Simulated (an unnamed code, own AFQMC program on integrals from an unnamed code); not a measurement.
# GaBGeH (doublet): quantum Monte Carlo beside coupled cluster at distance B1–H4 = 3.990 Å, cc-pVDZ

How near does AFQMC come to the top of the ladder for GaBGeH (doublet)?

The runs use the unnamed code, Gaussian basis, and an in-house AFQMC program on its integrals; all values are calculated; cc-pVDZ, frozen cores.

To be run: PBE (unrestricted); r2SCAN (unrestricted); PBE0 (unrestricted); B3LYP (unrestricted); wB97M-V (unrestricted); B2PLYP (unrestricted); CCSD(T) on UHF; CCSDT(Q) on UHF; Phaseless AFQMC, CISD trial on UHF; CCSD(T) on ROHF; CCSDT(Q) on ROHF; Phaseless AFQMC, CISD trial on ROHF.

### 1 What is computed

The geometry derives from a PBE0/def2-TZVP stationary point (not a proven minimum). One bond is set to the value named and the two fragments are kept rigid. No spin-orbit coupling is included. The filled d shell of Ge, Ga may be among the frozen orbitals whatever the setting's name suggests; the logs give the count.

4 atoms, charge 0, spin multiplicity 2.

Atoms are counted from 1 here; the program's logs count them from 0.

Bond lengths: B1–Ge2 1.905 Å, B1–Ga3 2.267 Å, Ge2–Ga3 2.453 Å. Angles: Ge2–B1–Ga3 71.4°, B1–Ge2–Ga3 61.2°, B1–Ga3–Ge2 47.4°.

### 2 PBE (unrestricted)

Contents of in.yaml:

```yaml
crystal:
  periodic: [false, false, false]
  atoms:
    - {symbol: B, position_ang: [0.000000, 1.510160, 0.306184]}
    - {symbol: Ge, position_ang: [0.000000, -0.179438, 1.185939]}
    - {symbol: Ga, position_ang: [0.000000, -0.122838, -1.266634]}
    - {symbol: H, position_ang: [0.000000, 5.231097, -1.134208]}
basis:
  gaussian: {orbitals: cc-pVDZ}
magnetization: {spin_polarized: true, initial_magnetization: 1}
hamiltonian: {xc: {name: PBE}}
output: {orbitals: {seedname: orbitals}}
```

Run with:

```
dft run in.yaml --threads 1 --pin off --events-out ev --progress --plain --max-ram 1843MiB
```

Output:

```text
Functional definition: PBE
  name "PBE"
  cite "Perdew, Burke & Ernzerhof, Phys. Rev. Lett. 77, 3865 (1996) doi:10.1103/PhysRevLett.77.3865"
  parent pbe
  parameter kappa = 0.804
  parameter beta = 0.06672455060314922
  exchange = pbe_x(kappa = kappa, mu = beta*pi^2/3)
  correlation = pbe_c(beta = beta)
965 factors; their error is unknown
mean field evaluation 1: about -109553.3058 eV, gradient 3.4e1 eV
mean field evaluation 2: about -109476.2699 eV, gradient 8.1e1 eV
mean field evaluation 4: about -109548.5060 eV, gradient 4.0e1 eV
mean field evaluation 8: about -109563.3512 eV, gradient 2.7e0 eV
mean field evaluation 16: about -109557.3373 eV, gradient 2.8e1 eV
mean field evaluation 32: about -109563.4550 eV, gradient 2.2e-3 eV
mean field evaluation 64: about -109562.9128 eV, gradient 2.7e0 eV
mean field evaluation 96: about -109563.4760 eV, gradient 9.5e-3 eV
mean field evaluation 128: about -109561.4070 eV, gradient 5.5e0 eV
mean field evaluation 160: about -109561.6389 eV, gradient 3.1e0 eV
mean field -109563.48808756 eV, -4026.3839224183 hartree, gradient 1.9e-5 eV, S^2 1.549654; 15 other end points of the search recorded, 0 dependent functions left out
reference -109563.48812718 eV, -4026.3839238743 hartree; 35, 34 occupied and 38, 39 virtual orbitals, 965 factors
Total energy: -109563.48812718 eV, -4026.3839238743 hartree
```

Run time: 25 s. Hardware: 1 thread of Arm Neoverse V2, shared host; peak memory 0.35 GiB.

From the report: ⟨S²⟩ of the determinant 1.550 (pure doublet: 0.75). The determinant is far from a pure spin state, so its energy mixes those of several spin states (harmless only where they are near-degenerate, as at dissociation).

### 3 r2SCAN (unrestricted)

Changes to in.yaml since step 2:

```diff
@@ -10,3 +10,2 @@
 magnetization: {spin_polarized: true, initial_magnetization: 1}
-hamiltonian: {xc: {name: PBE}}
-output: {orbitals: {seedname: orbitals}}
+hamiltonian: {xc: {name: r2SCAN}}
```

The command is unchanged.

Output (excerpt; [...] marks lines left out):

```text
Functional definition: r2SCAN
  name "r2SCAN"
  cite "Furness, Kaplan, Ning, Perdew & Sun, J. Phys. Chem. Lett. 11, 8208 (2020) doi:10.1021/acs.jpclett.0c02405"
  cite "Furness, Kaplan, Ning, Perdew & Sun, J. Phys. Chem. Lett. 11, 9248 (2020) doi:10.1021/acs.jpclett.0c03077"
  parent r2scan
[...]
965 factors; their error is unknown
[...]
mean field -109579.78525006 eV, -4026.9828320935 hartree, gradient 1.5e-5 eV, S^2 1.671127; 18 other end points of the search recorded, 0 dependent functions left out
reference -109579.78526478 eV, -4026.9828326345 hartree; 35, 34 occupied and 38, 39 virtual orbitals, 965 factors
Total energy: -109579.78526478 eV, -4026.9828326345 hartree
```

Run time: 91 s. Hardware: 1 thread of Arm Neoverse V2, shared host; peak memory 0.35 GiB.

From the report: ⟨S²⟩ of the determinant 1.671 (pure doublet: 0.75). The determinant is far from a pure spin state, so its energy mixes those of several spin states (harmless only where they are near-degenerate, as at dissociation).

### 4 PBE0 (unrestricted)

Changes to in.yaml since step 3:

```diff
@@ -10,2 +10,3 @@
 magnetization: {spin_polarized: true, initial_magnetization: 1}
-hamiltonian: {xc: {name: r2SCAN}}
+hamiltonian: {xc: {name: PBE0}}
+output: {orbitals: {seedname: orbitals}}
```

Same command.

Output (excerpt; [...] marks lines left out):

```text
Functional definition: PBE0
  name "PBE0"
  cite "Adamo & Barone, J. Chem. Phys. 110, 6158 (1999) doi:10.1063/1.478522"
  cite "Perdew, Burke & Ernzerhof, Phys. Rev. Lett. 77, 3865 (1996) doi:10.1103/PhysRevLett.77.3865"
  parent pbe
[...]
825 factors; integrals over basis functions are off by at most 6.3e-4 eV
[...]
mean field -109565.89525513 eV, -4026.4723841947 hartree, gradient 2.4e-5 eV, S^2 1.770334; 10 other end points of the search recorded, 0 dependent functions left out
reference -109565.89528522 eV, -4026.4723853007 hartree; 35, 34 occupied and 38, 39 virtual orbitals, 825 factors
Total energy: -109565.89528522 eV, -4026.4723853007 hartree
```

Wall time 23 s (1 thread of Arm Neoverse V2, shared host); peak memory 0.35 GiB.

From the report: ⟨S²⟩ of the determinant 1.770 (pure doublet: 0.75). The determinant is far from a pure spin state, so its energy mixes those of several spin states (harmless only where they are near-degenerate, as at dissociation).

### 5 B3LYP (unrestricted)

Changes to in.yaml since step 4:

```diff
@@ -10,3 +10,2 @@
 magnetization: {spin_polarized: true, initial_magnetization: 1}
-hamiltonian: {xc: {name: PBE0}}
-output: {orbitals: {seedname: orbitals}}
+hamiltonian: {xc: {name: B3LYP}}
```

Same command.

Output (excerpt; [...] marks lines left out):

```text
Functional definition: B3LYP
  name "B3LYP"
  cite "Stephens, Devlin, Chabalowski & Frisch, J. Phys. Chem. 98, 11623 (1994) doi:10.1021/j100096a001"
  cite "Becke, Phys. Rev. A 38, 3098 (1988) doi:10.1103/PhysRevA.38.3098"
  cite "Lee, Yang & Parr, Phys. Rev. B 37, 785 (1988) doi:10.1103/PhysRevB.37.785"
  cite "Vosko, Wilk & Nusair, Can. J. Phys. 58, 1200 (1980) doi:10.1139/p80-159"
[...]
825 factors; integrals over basis functions are off by at most 6.3e-4 eV
[...]
mean field -109583.51175128 eV, -4027.1197784874 hartree, gradient 1.3e-5 eV, S^2 1.603818; 13 other end points of the search recorded, 0 dependent functions left out
reference -109583.51200410 eV, -4027.1197877784 hartree; 35, 34 occupied and 38, 39 virtual orbitals, 825 factors
Total energy: -109583.51200410 eV, -4027.1197877784 hartree
```

Run time: 30 s. Hardware: 1 thread of Arm Neoverse V2, shared host; peak memory 0.35 GiB.

From the report: ⟨S²⟩ of the determinant 1.604 (pure doublet: 0.75). The determinant is far from a pure spin state, so its energy mixes those of several spin states (harmless only where they are near-degenerate, as at dissociation).

### 6 wB97M-V (unrestricted)

Changes to in.yaml since step 5:

```diff
@@ -10,2 +10,3 @@
 magnetization: {spin_polarized: true, initial_magnetization: 1}
-hamiltonian: {xc: {name: B3LYP}}
+hamiltonian: {xc: {name: wB97M-V}}
+output: {orbitals: {seedname: orbitals}}
```

Same command.

Output (excerpt; [...] marks lines left out):

```text
Functional definition: wB97M-V
  name "wB97M-V"
  cite "Mardirossian & Head-Gordon, J. Chem. Phys. 144, 214110 (2016) doi:10.1063/1.4952647"
  cite "Becke, J. Chem. Phys. 107, 8554 (1997) doi:10.1063/1.475007"
  cite "Vydrov & Van Voorhis, J. Chem. Phys. 133, 244103 (2010) doi:10.1063/1.3521275"
  # Of w^i u^j: cxij and so on, Table III.
[...]
  gx(w, u) = 1 - cx + cx01*u + cx10*w
  gss(w, u) = css00 + css04*u^4 + css10*w + css20*w^2 + css43*w^4*u^3
  gos(w, u) = cos00 + cos10*w + (cos20 + cos21*u)*w^2 + (cos60 + cos61*u)*w^6
[...]
      + integral(e_c_pw_mod_opposite_spin*gos(b97_w_opposite, b97_u_opposite)) + vv10(b, c)
825 factors; integrals over basis functions are off by at most 6.3e-4 eV
225 factors; integrals over basis functions are off by at most 8.3e-5 eV
[...]
mean field -109574.34919144 eV, -4026.7830606240 hartree, gradient 2.8e-5 eV, S^2 1.774590; 12 other end points of the search recorded, 0 dependent functions left out
reference -109574.34923174 eV, -4026.7830621049 hartree; 35, 34 occupied and 38, 39 virtual orbitals, 825 factors
Total energy: -109574.34923174 eV, -4026.7830621049 hartree
```

Wall time 2.7 min (1 thread of Arm Neoverse V2, shared host); peak memory 0.45 GiB.

From the report: ⟨S²⟩ of the determinant 1.775 (pure doublet: 0.75). The determinant is far from a pure spin state, so its energy mixes those of several spin states (harmless only where they are near-degenerate, as at dissociation).

### 7 B2PLYP (unrestricted)

Changes to in.yaml since step 6:

```diff
@@ -10,3 +10,3 @@
 magnetization: {spin_polarized: true, initial_magnetization: 1}
-hamiltonian: {xc: {name: wB97M-V}}
-output: {orbitals: {seedname: orbitals}}
+hamiltonian: {xc: {name: B2PLYP}}
+correlation: {electrons: outside_noble_gas}
```

The command is unchanged.

Output (excerpt; [...] marks lines left out):

```text
Functional definition: B2PLYP
  name "B2PLYP"
  cite "Grimme, J. Chem. Phys. 124, 034108 (2006) doi:10.1063/1.2148954"
  cite "Becke, Phys. Rev. A 38, 3098 (1988) doi:10.1103/PhysRevA.38.3098"
  cite "Lee, Yang & Parr, Phys. Rev. B 37, 785 (1988) doi:10.1103/PhysRevB.37.785"
[...]
825 factors; integrals over basis functions are off by at most 6.3e-4 eV
[...]
mean field -109555.41928597 eV, -4026.0873994291 hartree, gradient 5.1e-6 eV, S^2 1.784499; 12 other end points of the search recorded, 0 dependent functions left out
29 core orbitals not correlated: weight in the atoms' cores, before any rotation towards them, 0.998 or more for the frozen orbitals, at most 0.003 for the correlated occupied ones
reference -109555.41944730 eV, -4026.0874053577 hartree; 6, 5 occupied and 38, 39 virtual orbitals, 825 factors
second order -6.98563622 eV of doubles, -0.00000000 eV of singles
Total energy: -109557.30556907 eV, -4026.1567190546 hartree
```

Wall time 27 s (1 thread of Arm Neoverse V2, shared host); peak memory 0.35 GiB.

From the report: ⟨S²⟩ of the determinant 1.784 (pure doublet: 0.75). The determinant is far from a pure spin state, so its energy mixes those of several spin states (harmless only where they are near-degenerate, as at dissociation).

### 8 CCSD(T) on UHF

Changes to in.yaml since step 7:

```diff
@@ -10,3 +10,2 @@
 magnetization: {spin_polarized: true, initial_magnetization: 1}
-hamiltonian: {xc: {name: B2PLYP}}
-correlation: {electrons: outside_noble_gas}
+correlation: {method: ccsd_t, electrons: outside_noble_gas, hamiltonian_folder: ham}
```

The command is unchanged.

Output (excerpt; [...] marks lines left out):

```text
Functional definition: HF
  name "HF"
  cite "Fock, Z. Phys. 61, 126 (1930) doi:10.1007/BF01340294"
  parent pbe
[...]
825 factors; integrals over basis functions are off by at most 6.3e-4 eV
[...]
mean field -109488.16092501 eV, -4023.6157002531 hartree, gradient 4.7e-6 eV, S^2 1.948891; 29 other end points of the search recorded, 0 dependent functions left out
determinant -109488.16092501 eV, -4023.6157002531 hartree, with singles and doubles -109493.93850426 eV, -4023.8280223744 hartree
determinant -109488.13107710 eV, -4023.6146033628 hartree, with singles and doubles -109493.40248017 eV, -4023.8083238523 hartree
determinant -109488.11245583 eV, -4023.6139190436 hartree, with singles and doubles -109493.92736150 eV, -4023.8276128854 hartree
determinant -109488.10431281 eV, -4023.6136197932 hartree, with singles and doubles -109493.91791700 eV, -4023.8272658064 hartree
[...]
determinant -109488.16092501 eV, -4023.6157002531 hartree, with singles and doubles -109493.94491785 eV, -4023.8282580696 hartree
determinant -109488.13107710 eV, -4023.6146033628 hartree, with singles and doubles -109493.43886830 eV, -4023.8096610914 hartree
determinant -109488.11245583 eV, -4023.6139190436 hartree, with singles and doubles -109493.95281555 eV, -4023.8285483046 hartree
determinant -109488.10431281 eV, -4023.6136197932 hartree, with singles and doubles -109493.94383334 eV, -4023.8282182144 hartree
[...]
29 core orbitals not correlated: weight in the atoms' cores, before any rotation towards them, 0.999 or more for the frozen orbitals, at most 0.001 for the correlated occupied ones
reference -109488.11245583 eV, -4023.6139190436 hartree; 6, 5 occupied and 38, 39 virtual orbitals, 825 factors
second order -4.92743891 eV of doubles, -0.00000000 eV of singles
cycle   1  -5.84035616 eV  change    3.6e-6 eV  update   7.2e-6
perturbative correction -0.44712531 eV, -0.0164315519 hartree
Total energy: -109494.39993730 eV, -4023.8449797258 hartree
```

Run time: 2 min. Hardware: 1 thread of Arm Neoverse V2, shared host; peak memory 0.35 GiB.

From the report: ⟨S²⟩ of the determinant 1.958 (pure doublet: 0.75); correlation -6.2875 eV; T1 0.068; largest double amplitude 0.09. The determinant is far from a pure spin state, so its energy mixes those of several spin states (harmless only where they are near-degenerate, as at dissociation).

This run also writes the integrals to the folder ham.

### 9 CCSDT(Q) on UHF

Changes to in.yaml since step 8:

```diff
@@ -10,2 +10,2 @@
 magnetization: {spin_polarized: true, initial_magnetization: 1}
-correlation: {method: ccsd_t, electrons: outside_noble_gas, hamiltonian_folder: ham}
+correlation: {method: ccsdt_q, electrons: outside_noble_gas}
```

Launched as before.

Output (excerpt; [...] marks lines left out):

```text
Functional definition: HF
  name "HF"
  cite "Fock, Z. Phys. 61, 126 (1930) doi:10.1007/BF01340294"
  parent pbe
[...]
1427 factors; integrals over basis functions are off by at most 1.8e-7 eV
[...]
mean field -109488.16105757 eV, -4023.6157051246 hartree, gradient 9.8e-6 eV, S^2 1.948894; 28 other end points of the search recorded, 0 dependent functions left out
determinant -109488.16105757 eV, -4023.6157051246 hartree, with singles and doubles -109493.93864501 eV, -4023.8280275467 hartree
determinant -109488.13121623 eV, -4023.6146084755 hartree, with singles and doubles -109493.40262332 eV, -4023.8083291131 hartree
determinant -109488.11258837 eV, -4023.6139239144 hartree, with singles and doubles -109493.92750096 eV, -4023.8276180105 hartree
determinant -109488.10447134 eV, -4023.6136256190 hartree, with singles and doubles -109493.91807495 eV, -4023.8272716111 hartree
[...]
determinant -109488.13121623 eV, -4023.6146084755 hartree, with singles and doubles -109493.43901216 eV, -4023.8096663784 hartree
determinant -109488.11258837 eV, -4023.6139239144 hartree, with singles and doubles -109493.95295509 eV, -4023.8285534328 hartree
determinant -109488.10447134 eV, -4023.6136256190 hartree, with singles and doubles -109493.94399057 eV, -4023.8282239927 hartree
[...]
29 core orbitals not correlated: weight in the atoms' cores, before any rotation towards them, 0.999 or more for the frozen orbitals, at most 0.001 for the correlated occupied ones
reference -109488.11258837 eV, -4023.6139239144 hartree; 6, 5 occupied and 38, 39 virtual orbitals, 1427 factors
second order -4.92744962 eV of doubles, -0.00000000 eV of singles
cycle   1  -5.30549888 eV  change   -3.8e-1 eV  update   1.3e-1
[...]
cycle  60  -6.37194280 eV  change   -1.2e-7 eV  update   3.5e-7
perturbative correction -0.06976501 eV, -0.0025638168 hartree
Total energy: -109494.55429618 eV, -4023.8506523100 hartree
```

It took 4 min on 1 thread of Arm Neoverse V2, shared host; peak memory 0.52 GiB.

From the report: ⟨S²⟩ of the determinant 1.958 (pure doublet: 0.75); correlation -6.4417 eV; T1 0.093; largest double amplitude 0.11. The determinant is far from a pure spin state, so its energy mixes those of several spin states (harmless only where they are near-degenerate, as at dissociation).

### 10 Phaseless AFQMC, CISD trial on UHF

It reads the integrals that the CCSD(T) run on this determinant wrote.

Run with:

```
afqmc ham --method phaseless --trial cisd --walkers 60 --populations 1 --least-time 40 --time-step 0.005 --steps-per-block 50 --equilibration-blocks 40 --max-blocks 300 --target-error 0.0008 --factor-cut 1e-05 --start spin_pure --seed 1162 --release-times 0.24,0.51,0.99,1.62,2.4 --release-step 0.03 --release-every 4 --taylor-order 6
```

Output:

```text
orbitals 44  electrons 6 5  factors 356 of 825
reference energy -4023.61391904 Eh
CCSD correlation -0.21462884 Eh in 24 cycles, weight of the determinant in the CISD state 0.7466
energy of the start -4023.783299 Eh
 block  time / (1/Eh)  mean weight  energy / Eh
     1     0.250  0.9996  -4023.794152
     2     0.500  1.0001  -4023.806459
     3     0.750  1.0006  -4023.815449
     4     1.000  1.0015  -4023.822332
     5     1.250  1.0010  -4023.824291
     6     1.500  0.9995  -4023.825399
     7     1.750  0.9991  -4023.829693
     8     2.000  1.0007  -4023.835472
     9     2.250  0.9979  -4023.829966
    10     2.500  1.0008  -4023.838507
    17     4.250  0.9990  -4023.840943
    25     6.250  1.0016  -4023.852419
    33     8.250  0.9997  -4023.852257
    41    10.250  0.9994  -4023.838115
    49    12.250  1.0009  -4023.833765
    57    14.250  0.9983  -4023.842654
    65    16.250  1.0022  -4023.833038
    73    18.250  0.9981  -4023.899468
    81    20.250  1.0014  -4023.859047
    89    22.250  1.0021  -4023.846955
    97    24.250  1.0002  -4023.838529
   105    26.250  0.9996  -4023.845522
   113    28.250  1.0000  -4023.850995
   121    30.250  1.0010  -4023.847780
   129    32.250  0.9986  -4023.840255
   137    34.250  1.0000  -4023.853827
   145    36.250  1.0008  -4023.856997
   153    38.250  1.0004  -4023.856929
   161    40.250  0.9993  -4023.857662
   169    42.250  1.0033  -4023.879187
   177    44.250  0.9975  -4023.846500
   185    46.250  0.9991  -4023.844483
   193    48.250  1.0006  -4023.842869
   201    50.250  1.0013  -4023.848442
   209    52.250  0.9991  -4023.867859
   217    54.250  0.9987  -4023.850793
   225    56.250  1.0005  -4023.846788
   233    58.250  0.9976  -4023.859904
   241    60.250  1.0023  -4023.843820
   249    62.250  1.0000  -4023.854423
   257    64.250  0.9997  -4023.857489
   265    66.250  1.0023  -4023.866952
   273    68.250  0.9994  -4023.853924
   281    70.250  0.9995  -4023.850592
   289    72.250  1.0006  -4023.848019
   297    74.250  0.9989  -4023.844632
   305    76.250  0.9990  -4023.838746
   313    78.250  1.0003  -4023.848710
   321    80.250  1.0012  -4023.833599
   329    82.250  1.0011  -4023.829512
   337    84.250  0.9988  -4023.843626
blocks merged  error / Eh  count
     1  0.000637  300
     2  0.000850  150
     4  0.001043  75
     8  0.001272  37
    16  0.001392  18
    32  0.001364  9
released: time / (1/Eh)  energy / Eh  error  mean overlap
  0.24  -4023.849905  0.001526  0.9984
  0.51  -4023.849415  0.001626  1.0011
  0.99  -4023.851969  0.001567  0.9678
  1.62  -4023.852613  0.001421  0.9567
  2.40  -4023.853200  0.002317  0.9562
energy -4023.847894 +/- 0.001392 Eh
```

Energy -109494.4792 ± 0.0379 eV. Caveats: constraint bias not in the error; error above the target.

### 11 CCSD(T) on ROHF

Changes to in.yaml since step 9:

```diff
@@ -9,3 +9,3 @@
   gaussian: {orbitals: cc-pVDZ}
-magnetization: {spin_polarized: true, initial_magnetization: 1}
-correlation: {method: ccsdt_q, electrons: outside_noble_gas}
+magnetization: {spin_polarized: false, initial_magnetization: 1}
+correlation: {method: ccsd_t, electrons: outside_noble_gas, hamiltonian_folder: ham}
```

Run with:

```
dft run in.yaml --threads 1 --pin off --events-out ev --progress --plain --max-ram 1843MiB
```

Output (excerpt; [...] marks lines left out):

```text
Functional definition: HF
  name "HF"
  cite "Fock, Z. Phys. 61, 126 (1930) doi:10.1007/BF01340294"
  parent pbe
[...]
825 factors; integrals over basis functions are off by at most 6.3e-4 eV
[...]
mean field -109486.86017457 eV, -4023.5678985563 hartree, gradient 2.1e-6 eV, S^2 0.750000; 9 other end points of the search recorded, 0 dependent functions left out
[...]
determinant -109486.86017457 eV, -4023.5678985563 hartree, with singles and doubles -109493.81906965 eV, -4023.8236332334 hartree
determinant -109486.01050286 eV, -4023.5366736967 hartree, with singles and doubles -109492.48897243 eV, -4023.7747530621 hartree
determinant -109485.53792276 eV, -4023.5193066983 hartree, with singles and doubles -109491.51354004 eV, -4023.7389065830 hartree
unrestricted determinant -109488.16092501 eV, -4023.6157002531 hartree, S^2 1.9489
29 core orbitals not correlated: weight in the atoms' cores, before any rotation towards them, 0.999 or more for the frozen orbitals, at most 0.002 for the correlated occupied ones
reference -109486.86017457 eV, -4023.5678985563 hartree; 6, 5 occupied and 38, 39 virtual orbitals, 825 factors
second order -6.34996834 eV of doubles, -0.00014750 eV of singles
cycle   1  -6.95679304 eV  change    2.1e-3 eV  update   3.6e-3
[...]
cycle  24  -6.95949684 eV  change    3.1e-6 eV  update   3.3e-6
perturbative correction -0.62129057 eV, -0.0228320073 hartree
Total energy: -109494.44096198 eV, -4023.8464873552 hartree
```

It took 52 s on 1 thread of Arm Neoverse V2, shared host; peak memory 0.35 GiB.

From the report: correlation -7.5808 eV; T1 0.043; largest double amplitude 0.16.

This run also writes the integrals to the folder ham.

(Continued in part 2 of 2.)
